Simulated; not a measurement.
# Rb2AgSbF6: bonding charge in real space

For Rb2AgSbF6 at its listed geometry, this session asks how the density differs from that of free atoms, which states sit where, how the density follows a moved atom, where a hole goes and where an added electron goes.

Method: DFT r2SCAN, scalar-relativistic, plane waves, PAW.

### Step 1. Starting point

It takes space group Fm-3m (No. 225, cubic). Conventional cell: a = 9.310 Å, b = 9.310 Å, c = 9.310 Å, α = 90.00°, β = 90.00°, γ = 90.00°. Around Rb (site symmetry -43m) lie 12 F at 3.29 Å. Around Ag (site symmetry m-3m) lie 6 F at 2.46 Å. Sb (site symmetry m-3m) is surrounded by 6 F at 2.20 Å. Around F (site symmetry 4mm) lie 1 Sb at 2.20 Å and 1 Ag at 2.46 Å.

Structure file:

```cif
data_structure
_symmetry_space_group_name_H-M 'P 1'
_symmetry_Int_Tables_number 1
_cell_length_a 6.5830
_cell_length_b 6.5830
_cell_length_c 6.5830
_cell_angle_alpha 60.000
_cell_angle_beta 60.000
_cell_angle_gamma 60.000
_cell_volume 201.72
loop_
_atom_site_label
_atom_site_type_symbol
_atom_site_fract_x
_atom_site_fract_y
_atom_site_fract_z
_atom_site_occupancy
Rb1 Rb 0.75000 0.75000 0.75000 1
Rb2 Rb 0.25000 0.25000 0.25000 1
Ag1 Ag 0.00000 0.00000 0.00000 1
Sb1 Sb 0.50000 0.50000 0.50000 1
F1 F 0.73611 0.73611 0.26389 1
F2 F 0.73611 0.26389 0.26389 1
F3 F 0.26389 0.26389 0.73611 1
F4 F 0.73611 0.26389 0.73611 1
F5 F 0.26389 0.73611 0.26389 1
F6 F 0.26389 0.73611 0.73611 1
```

The structure comes from the Materials Project (structure only).

### Step 2. Self-consistent density

Contents of input.yaml:

```yaml
crystal:
  lattice:
    - [0.0, 4.654876, 4.654876]
    - [4.654876, 0.0, 4.654876]
    - [4.654876, 4.654876, 0.0]
  atoms:
    - { symbol: Rb, position: [0.75, 0.75, 0.75] }
    - { symbol: Rb, position: [0.25, 0.25, 0.25] }
    - { symbol: Ag, position: [0.0, 0.0, 0.0] }
    - { symbol: Sb, position: [0.5, 0.5, 0.5] }
    - { symbol: F, position: [0.736111, 0.736111, 0.263889] }
    - { symbol: F, position: [0.736111, 0.263889, 0.263889] }
    - { symbol: F, position: [0.263889, 0.263889, 0.736111] }
    - { symbol: F, position: [0.736111, 0.263889, 0.736111] }
    - { symbol: F, position: [0.263889, 0.736111, 0.263889] }
    - { symbol: F, position: [0.263889, 0.736111, 0.736111] }
basis:
  ecutwfc: 500
  fft_grid_basis: typed
kpoints:
  mp_grid: { grid: [6, 6, 6] }
hamiltonian:
  xc: r2scan
  pseudopotentials: { kind: paw }
scf:
  occupations: { method: gaussian, width: 0.05 }
output:
  forces: true
  stress: true
  eigenvalues: true
  bader: true
  write_density: true
  volumetric_format: npy
  elf: true
```

On the command line:

```sh
> dft run input.yaml --threads 2 --pin off --max-ram 4096MiB --backend cpu --events-out ev --progress --plain --runs-dir out
```

What it wrote, shortened:

```text
Warning: RAYON_NUM_THREADS=2 ignored (pool sized by the plan → 2); use --threads N
[...]
Pseudopotentials: kind: paw
Pseudopotential: Rb, paw, valence charge 9, recommended cutoff 500 eV (meta_gga), Rb.paw
Pseudopotential: Ag, paw, valence charge 19, recommended cutoff 500 eV (meta_gga), Ag.paw
Pseudopotential: Sb, paw, valence charge 15, recommended cutoff 500 eV (meta_gga), Sb.paw
Pseudopotential: F, paw, valence charge 7, recommended cutoff 500 eV (meta_gga), F.paw
Functional definition: r2SCAN
[...]
Crystal: 10 atoms, lattice volume = 201.723 Å³
Basis set: ecut = 500 eV, 5065 PW (Γ), exchange–correlation on 200×200×200 points (64 copies of the dense FFT grid, shifted against one another)
Bands: 57, of which v1, the nominal top of the filled ones, is band 47 counted from 1 (46 counted from 0)
Symmetry: 48 space group operations
Space group: Fm-3m (ITA 225), of the structure as read, at distance tolerance 5.9e-5 Å
k-points: 16 of 216
[...]
SCF iter   1: F=—  HF=-25523.850181 eV  |F-HF|=—  |Δ(HF+E_count)|=         —  Δρ=8.01e-3  dr2=1.27e-1  dr2_τ=1.62e-1  ethr=1.77e-3  ⟨swp⟩=7.4  Hψ=4104  notcnv=0  defer=16
[...]
SCF iter   8: F=-25523.971576 eV  HF=-25523.971576 eV  |F-HF|=1.20e-8  |Δ(HF+E_count)|=   6.06e-9  Δρ=4.18e-6  dr2=3.77e-8  dr2_τ=1.45e-9  ethr=1.06e-10  ⟨swp⟩=12.9  Hψ=4697  notcnv=0
[...]
SCF converged after 8 iterations
Free energy (F): -25523.971576 eV
[...]
E sigma→0 (E₀):  -25523.971576 eV
Fermi energy:    6.153709 eV
[...]
--- Forces (eV/Å), atoms counted from 1 ---
  atom   1  Rb    -0.00000000     0.00000000    -0.00000000
  atom   2  Rb     0.00000000     0.00000000     0.00000000
  atom   3  Ag    -0.00000000     0.00000000    -0.00000000
  atom   4  Sb     0.00000000    -0.00000000     0.00000000
  atom   5  F      0.00000000     0.00000000     0.00014672
  atom   6  F     -0.00014672     0.00000000    -0.00000000
  atom   7  F     -0.00000000    -0.00000000    -0.00014672
  atom   8  F      0.00000000     0.00014672     0.00000000
[...]
--- Stress (GPa, compression-positive) ---
       -2.142199       0.000000      -0.000000
       -0.000000      -2.142199      -0.000000
        0.000000       0.000000      -2.142199
  P = ⅓ Tr σ = -2.1422 GPa (-21.422 kbar)
--- Band table (eV; the first three rows and the last of 16) ---
[...]
--- Bader charges: 10 sites ---
  site symbol  charge [e]  shift [e]
     0     Rb      0.9221     0.0000
     1     Rb      0.9221     0.0000
     2     Ag      0.7791     0.0005
     3     Sb      2.2324     0.0002
     4      F     -0.8093     0.0001
     5      F     -0.8093     0.0001
     6      F     -0.8093     0.0001
     7      F     -0.8093     0.0001
     8      F     -0.8093     0.0001
     9      F     -0.8093     0.0001
  estimated error of the sums over rays = 4.0e-4 e
```

Wall time 1.9 min (2 threads of AMD EPYC (Zen 3), shared host); peak memory 1.1 GiB.

### Step 3. Density, ELF and deformation density

Axes a, b and c in the maps are those of this run's conventional cell (a, b, c = 9.310, 9.310, 9.310 Å).

Density in a lattice plane of the grid's cell (edges 9.31 and 9.31 Å, at 0.000 of the third edge), which holds Ag and Sb and F.

Ten even steps from '0' (0.01 e/Å³) to '9' (23.05 e/Å³):
```
420000110001310001100002
000000000000000000000000
000000000000000000000000
000000000001310000000000
520000000002520000000002
310000000000000000000001
000000000000000000000000
000000000000000000000000
310001100002420000110001
940004510015951001540004
310001100002420000110001
000000000000000000000000
000000000000000000000000
310000000000000000000001
520000000002520000000002
000000000001310000000000
000000000000000000000000
000000000000000000000000
420000110001310001100002
951001540004940004510015
```
Columns run along the first of these edges and rows up along the second, over one cell in 24 and 20 even steps from the bottom left corner. Atoms in the plane (fractional): Ag at (0.00, 0.00), Ag at (0.50, 0.50), Sb at (0.00, 0.50), Sb at (0.50, 0.00), F at (0.00, 0.74), F at (0.50, 0.24), F at (0.26, 0.00), F at (0.76, 0.50), F at (0.00, 0.26), F at (0.50, 0.76), F at (0.24, 0.50), F at (0.74, 0.00).

ELF in the same plane.

Ten even steps from '0' (0.00) to '9' (0.87):
```
764038997232023279983046
321015762123332126751012
110000110025652001100001
986100000379797300000168
588400000488588400000488
797300000168986100000379
652001100001110000110025
332126751012321015762123
023279983046764038997232
003286594157975149568230
023279983046764038997232
332126751012321015762123
652001100001110000110025
797300000168986100000379
588400000488588400000488
986100000379797300000168
110000110025652001100001
321015762123332126751012
764038997232023279983046
975149568230003286594157
```
Columns run along the first of these edges and rows up along the second, over one cell in 24 and 20 even steps from the bottom left corner. Atoms in the plane (fractional): Ag at (0.00, 0.00), Ag at (0.50, 0.50), Sb at (0.00, 0.50), Sb at (0.50, 0.00), F at (0.00, 0.74), F at (0.50, 0.24), F at (0.26, 0.00), F at (0.76, 0.50), F at (0.00, 0.26), F at (0.50, 0.76), F at (0.24, 0.50), F at (0.74, 0.00).

Both are smooth fields of the valence electrons: close to the nuclei they are not physical.

Outside the cores ELF peaks at 0.82 in the shell around F, 0.6 Å from F.

The reference for the deformation density is the superposition of neutral spherical atoms (taken from a run stopped after its first cycle, not shown).

Deformation density: the crystal less neutral atoms. These are valence pseudo-densities (PAW): inside the atomic spheres they are not the true ones.

Deformation density in a lattice plane of the grid's cell (edges 6.58 and 6.58 Å, at 0.250 of the third edge), which holds Rb and F.

Values in 10⁻³ e/Å³, 12 rows by 12 columns:
```
-22.78   0.81  25.27  17.93  -5.73 -14.08  -5.73  17.93  25.27   0.81 -22.78 -29.62
-22.78  12.32  91.06 141.36  49.59 -12.48 -12.48  49.59 141.36  91.06  12.32 -22.78
-17.01   0.81  91.06 -22.74 141.11  18.95 -33.33  18.95 141.11 -22.74  91.06   0.81
 -9.54  -9.54  25.27 141.36 141.11  61.07 -42.91 -42.91  61.07 141.11 141.36  25.27
 -6.50 -12.15  -6.50  17.93  49.59  18.95 -42.91 -66.35 -42.91  18.95  49.59  17.93
 -8.95 -11.38 -11.38  -8.95  -5.73 -12.48 -33.33 -42.91 -42.91 -33.33 -12.48  -5.73
-11.57  -4.74  -3.48  -4.74 -11.57 -14.08 -12.48  18.95  61.07  18.95 -12.48 -14.08
-11.57  -2.86   3.20   3.20  -2.86 -11.57  -5.73  49.59 141.11 141.11  49.59  -5.73
 -8.95  -4.74   3.20 -83.56   3.20  -4.74  -8.95  17.93 141.36 -22.74 141.36  17.93
 -6.50 -11.38  -3.48   3.20   3.20  -3.48 -11.38  -6.50  25.27  91.06  91.06  25.27
 -9.54 -12.15 -11.38  -4.74  -2.86  -4.74 -11.38 -12.15  -9.54   0.81  12.32   0.81
-17.01  -9.54  -6.50  -8.95 -11.57 -11.57  -8.95  -6.50  -9.54 -17.01 -22.78 -22.78
```
Columns run along the first of these edges and rows up along the second, over one cell in 12 and 12 even steps from the bottom left corner. Atoms in the plane (fractional): Rb at (0.25, 0.25), F at (0.74, 0.26), F at (0.26, 0.74), F at (0.74, 0.74).

**What does the deformation density say about the bonding?**

F–Sb (2.20 Å): Δρ is −0.01 e/Å³ at the midpoint: little charge gathers at the midpoint.
Ag–F (2.46 Å): Δρ is −0.02 e/Å³ at the midpoint, so little bond charge builds up halfway.
F–Rb (3.29 Å): Δρ is −0.009 e/Å³ at the midpoint, so little bond charge builds up halfway.
Outside the cores the largest gain is 0.15 e/Å³, at the edge of the F core regions, and the largest loss 0.08 e/Å³, 1.1 Å from an Sb nucleus.
In all about 0.23 e an atom is rearranged against the free atoms.
Bader charges: Rb +0.92, Ag +0.78, Sb +2.23 and F −0.81 e.

**Metal or insulator at this level?**

It is gapped, with a Kohn–Sham gap of 2.6 eV on the k-point mesh.

### Step 4. Energy-resolved densities and projections

The windows are set from the levels of the base run, in eV from its Fermi level.

Edit input.yaml of step 2 so:

```diff
@@ -26,9 +26,27 @@
   occupations: { method: gaussian, width: 0.05 }
+  n_extra_bands: 10
 output:
   forces: true
-  stress: true
+  stress: false
   eigenvalues: true
-  bader: true
-  write_density: true
+  bader: false
+  write_density: false
   volumetric_format: npy
-  elf: true
+  band_densities:
+    - { e_range: [-1.89, -1.28] }
+    - { e_range: [1.28, 1.89] }
+    - { e_range: [-3.8, -1.26] }
+    - { e_range: [-6.66, -5.15] }
+    - { e_range: [-7.79, -7.29] }
+    - { e_range: [-11.06, -10.87] }
+  dos:
+    e_range: [-30, 8]
+    de: 0.02
+    method: { smearing: { sigma: 0.03, scheme: gaussian } }
+    projected: { site_lists: { Ag: [Ag], F: [F], Rb: [Rb], Sb: [Sb] } }
+checkpoint:
+  read: start.run
+  write: ck
+  compress: false
+  write_wavefunctions: false
+  write_every: 100000
```

On the command line:

```sh
> dft run input.yaml --threads 2 --pin off --max-ram 4096MiB --backend cpu --events-out ev --progress --plain --runs-dir out
```

What it wrote, shortened:

```text
Warning: RAYON_NUM_THREADS=2 ignored (pool sized by the plan → 2); use --threads N
scf.n_extra_bands = 10 over 47 filled bands (N_el = 94.0): the run solves 57 bands
[...]
Pseudopotentials: kind: paw
Pseudopotential: Rb, paw, valence charge 9, recommended cutoff 500 eV (meta_gga), Rb.paw
Pseudopotential: Ag, paw, valence charge 19, recommended cutoff 500 eV (meta_gga), Ag.paw
Pseudopotential: Sb, paw, valence charge 15, recommended cutoff 500 eV (meta_gga), Sb.paw
Pseudopotential: F, paw, valence charge 7, recommended cutoff 500 eV (meta_gga), F.paw
Functional definition: r2SCAN
[...]
Crystal: 10 atoms, lattice volume = 201.723 Å³
Basis set: ecut = 500 eV, 5065 PW (Γ), exchange–correlation on 200×200×200 points (64 copies of the dense FFT grid, shifted against one another)
Bands: 57, of which v1, the nominal top of the filled ones, is band 47 counted from 1 (46 counted from 0)
[...]
  atom   3  Ag    -0.00000000     0.00000000    -0.00000000
  atom   4  Sb     0.00000000    -0.00000000     0.00000000
  atom   5  F      0.00000000    -0.00000000     0.00013243
  atom   6  F     -0.00013243     0.00000000     0.00000000
  atom   7  F     -0.00000000     0.00000000    -0.00013243
  atom   8  F      0.00000000     0.00013243    -0.00000000
[...]
--- Band table (eV; the first three rows and the last of 16) ---
[...]
--- Band densities, each state counted as filled ---
  window                                       electrons  max residual (eV)  cut levels
  e_range: [-1.89, -1.28]                       0.972222             1.9e-6           0
  e_range: [1.28, 1.89]                         1.444444             4.4e-4           0
  e_range: [-3.8, -1.26]                       12.000000             2.2e-6           0
  e_range: [-6.66, -5.15]                      28.000000             2.3e-6           0
  e_range: [-7.79, -7.29]                       6.000000             1.8e-6           0
  e_range: [-11.06, -10.87]                     2.000000             1.9e-6           0
```

Run time: 24 s. Hardware: 2 threads of AMD EPYC (Zen 3), shared host; peak memory 1.1 GiB.

```csv
window (eV from the valence-band maximum),what it holds,electrons a cell,main Löwdin character
−9.77 to −9.58 eV,a separate group of bands,2.00,Sb 5s (55 %) and F 2p (40 %)
−6.5 to −6.0 eV,a separate group of bands,6.00,F 2p (80 %) and Sb 5p (15 %)
−5.4 to −3.9 eV,a separate group of bands,28.00,F 2p (over 95 %)
−2.5 to 0.0 eV,the whole upper valence band,12.00,Ag 4d (75 %) and F 2p (15 %)
−0.6 to 0.0 eV,the top of the valence band,0.97,"F 2p (45 %), Ag 4d (30 %) and Sb 5s (25 %)"
+2.6 to +3.2 eV,the bottom of the conduction band,1.44,"Ag 5s (40 %), Sb 5p (30 %) and Rb 5s (10 %)"
```

Density of the top of the valence band, scaled to one electron a cell, in a lattice plane of the grid's cell (edges 6.58 and 6.58 Å, at 0.250 of the third edge), which holds Rb and F.

Ten even steps from ' ' (-0.46 × 10⁻³ per Å³) to '@' (209.72 × 10⁻³ per Å³):
```
                                                
                                                
                                                
        ::++..                    ::++::        
        ..##@@++::              ::++@@##..      
          ....--**..            ..++++....      
                ....                ..          
                                                
                                                
                                                
                                                
                                                
                                ::--..          
                                  ++++          
                                  ::@@::        
                                  ..++**..      
                                      ..        
                                                
                                                
                                                
```
Columns run along the first of these edges and rows up along the second, over one cell in 24 and 20 even steps from the bottom left corner. Atoms in the plane (fractional): Rb at (0.25, 0.25), F at (0.74, 0.26), F at (0.26, 0.74), F at (0.74, 0.74).

Projected on a minimal set of atomic orbitals (Löwdin), they are F 2p (45 %), Ag 4d (30 %) and Sb 5s (25 %). In space (atomic cells sized by Bader volumes) the density divides as F about 50 %, Ag about 30 %, Sb about 15 % and Rb little. The states are tightly held on the atoms.

### Step 5. Moving F7 by 0.05 Å

The shift is (0.000, 0.000, 0.050) Å; all periodic copies of the atom move with it.

Edit input.yaml of step 2 so:

```diff
@@ -12,3 +12,3 @@
     - { symbol: F, position: [0.736111, 0.263889, 0.263889] }
-    - { symbol: F, position: [0.263889, 0.263889, 0.736111] }
+    - { symbol: F, position: [0.2692597123, 0.2692597123, 0.7307402877] }
     - { symbol: F, position: [0.736111, 0.263889, 0.736111] }
@@ -33,2 +33 @@
   volumetric_format: npy
-  elf: true
```

On the command line:

```sh
> dft run input.yaml --threads 2 --pin off --max-ram 4096MiB --backend cpu --events-out ev --progress --plain --runs-dir out
```

What it wrote, shortened:

```text
Warning: RAYON_NUM_THREADS=2 ignored (pool sized by the plan → 2); use --threads N
[...]
Pseudopotentials: kind: paw
Pseudopotential: Rb, paw, valence charge 9, recommended cutoff 500 eV (meta_gga), Rb.paw
Pseudopotential: Ag, paw, valence charge 19, recommended cutoff 500 eV (meta_gga), Ag.paw
Pseudopotential: Sb, paw, valence charge 15, recommended cutoff 500 eV (meta_gga), Sb.paw
Pseudopotential: F, paw, valence charge 7, recommended cutoff 500 eV (meta_gga), F.paw
Functional definition: r2SCAN
[...]
Crystal: 10 atoms, lattice volume = 201.723 Å³
Basis set: ecut = 500 eV, 5065 PW (Γ), exchange–correlation on 200×200×200 points (64 copies of the dense FFT grid, shifted against one another)
Bands: 57, of which v1, the nominal top of the filled ones, is band 47 counted from 1 (46 counted from 0)
Symmetry: 8 space group operations
[...]
  atom   4  Sb     0.00000000     0.00000000     0.17360226
  atom   5  F     -0.00000000     0.00000000     0.16608009
  atom   6  F     -0.05728602     0.00000000    -0.01445698
  atom   7  F      0.00000000     0.00000000    -0.28541314
  atom   8  F     -0.00000000     0.05728602    -0.01445698
[...]
--- Stress (GPa, compression-positive) ---
       -2.062041       0.000000       0.000000
        0.000000      -2.062041       0.000000
        0.000000       0.000000      -1.554899
  P = ⅓ Tr σ = -1.8930 GPa (-18.930 kbar)
--- Band table (eV; the first three rows and the last of 30) ---
[...]
--- Bader charges: 10 sites ---
  site symbol  charge [e]  shift [e]
     0     Rb      0.9220     0.0000
     1     Rb      0.9220     0.0000
     2     Ag      0.7757     0.0005
     3     Sb      2.2421     0.0004
     4      F     -0.8122     0.0001
     5      F     -0.8102     0.0001
     6      F     -0.8090     0.0002
     7      F     -0.8101     0.0001
     8      F     -0.8101     0.0001
     9      F     -0.8101     0.0001
  estimated error of the sums over rays = 3.3e-4 e
```

It took 2.6 min on 2 threads of AMD EPYC (Zen 3), shared host; peak memory 1.1 GiB.

Change of the density less the rigid motion of the neutral atom's own density.

About 0.05 e is rearranged in the cell. The largest gain outside the cores, 0.03 e/Å³, lies 0.7 Å from a F nucleus, and the largest loss, 0.02 e/Å³, 0.7 Å from a F nucleus.

The force on it changes by 0.29 eV/Å along the move, against it: a stiffness of about 5.7 eV/Å² for this sublattice shift.

(Continued in part 2 of 2.)
